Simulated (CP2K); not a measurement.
Runs of CP2K 2026.2 on HfTeSe. Symmetry: P3m1, No. 156, trigonal system. The conventional cell has a = 3.884 Å, b = 3.884 Å, c = 6.770 Å, α = 90.00°, β = 90.00°, γ = 120.00°. Around Hf (site symmetry 3m) lie 3 Se at 2.67 Å and 3 Te at 2.89 Å. Te (site symmetry 3m) has 3 Hf at 2.89 Å as nearest neighbours. Se (site symmetry 3m) is surrounded by 3 Hf at 2.67 Å. The cell comes from a database or a generator and needn't be the stable form of this composition.

| task | level | potentials or basis | cell | EPS_DEFAULT | NGRIDS | points a segment of the path (NPOINTS) | bands added on the path | gap on the mesh (eV) | pressure (GPa) | largest force (eV/Å) |
| --- | --- | --- | --- | --- | --- | --- | --- | --- | --- | --- |
| band structure | LDA | GTH_POTENTIALS Hf GTH-PADE-q12, Te GTH-PADE-q6, Se GTH-PADE-q6; TZVP-MOLOPT-PBE-GTH basis | as given | 1.0E-9 | 4 | 10 | 2 | none | -6.3 | (a) |
| single point | PBEsol | POTENTIAL_UZH Hf GTH-PBE-q12, Te GTH-PBE-q6, Se GTH-PBE-q6; TZVP-MOLOPT-PBE-GTH basis | as given | 1.0E-10 | 4 | - | - | none | -0.9 | 0.25 |
| single point | PBEsol | POTENTIAL_UZH Hf GTH-PBE-q12, Te GTH-PBE-q6, Se GTH-PBE-q6; TZVP-MOLOPT-PBE-GTH basis | atoms moved at random, drawn with an rms of 0.05 Å | 1.0E-10 | 5 | - | - | none | -1.4 | 0.45 |
| band structure | PBEsol | POTENTIAL_UZH Hf GTH-PBE-q12, Te GTH-PBE-q6, Se GTH-PBE-q6; TZVP-MOLOPT-PBE-GTH basis | as given | 1.0E-9 | 4 | 10 | 6 | none | -0.9 | 0.25 |

Alike in all rows: no spin polarisation; k mesh 8 × 8 × 4; smearing fermi-dirac 0.05 eV.

**Question.** Fill in the values left out.

**Answer.** (a) 0.29.

Caveats: the basis of atomic orbitals isn't converged, which shifts pressures, moduli and gaps; the potentials were made for another functional, which shifts forces and pressure (some runs); spin-orbit coupling is left out, which moves the levels of the heavy elements (some runs); this functional lacks dispersion, which binds the layers, so the pressure and a relaxed spacing across them are unreliable (some runs).

A k mesh can miss the band edges, and the runs leave out spin-orbit coupling on Hf, Se, Te.

A gap of «none» marks a metal or a gap under the smearing width.

Wall time of the runs with 3 atoms in the input: LDA band structure, 21 s; PBEsol band structure, 22 s; PBEsol single point (2 runs), 28 to 35 s each. They ran on one thread of Arm Neoverse V2. Launch command of the longest: `OMP_NUM_THREADS=1 cp2k.psmp -i hftese_scf.inp -o hftese_scf.out`. Each time covers all that its run computed. The hosts were shared, so the times are rough.
